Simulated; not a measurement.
Runs of the program on AgB2. Symmetry: P6/mmm, No. 191, hexagonal system. Conventional cell: a = 3.000 Å, b = 3.000 Å, c = 3.240 Å, α = 90.00°, β = 90.00°, γ = 120.00°. Around Ag (site symmetry 6/mmm) lie 12 B at 2.37 Å. Around B (site symmetry -6m2) lie 3 B at 1.73 Å.

```csv
level,gap on the mesh (eV),pressure (GPa),relaxed volume (Å³/atom)
revPBE,none,0.0,(a)
PBE,none,0.0,10.73
BLYP,none,0.0,11.42
PBEsol,none,0.0,(b)
RPBE,none,0.0,11.03
```

Alike in all rows: task relaxation of cell and atoms; potentials or basis built-in PAW; no spin polarisation; cell relaxed; k mesh 10 × 10 × 8; cutoff (eV) 420; smearing fermi-dirac 0.05 eV.

**Question.** Fill in the values left out.

**Answer.** (a) 10.95; (b) 10.33.

Caveats: the volume moved by over 15 %; the plane-wave basis is chosen anew once the cell has moved, so the energies of steps on either side of that aren't comparable; the PAW data sets come from PBE, with cores solved anew for the run's functional, which leaves a small shift of forces and pressure (some runs).

A k mesh can miss the band edges, and the runs leave out spin-orbit coupling on Ag.

A gap of «none» marks a metal or a gap under the smearing width.

Wall time of the runs with 3 atoms in the input: revPBE cell relaxation, 16 s; PBEsol cell relaxation, 16 s; RPBE cell relaxation, 16 s; PBE cell relaxation, 18 s; BLYP cell relaxation, 21 s. They ran on 2 threads of Arm Neoverse V1. Each time covers all that its run computed. The hosts were shared, and the program was a development build.
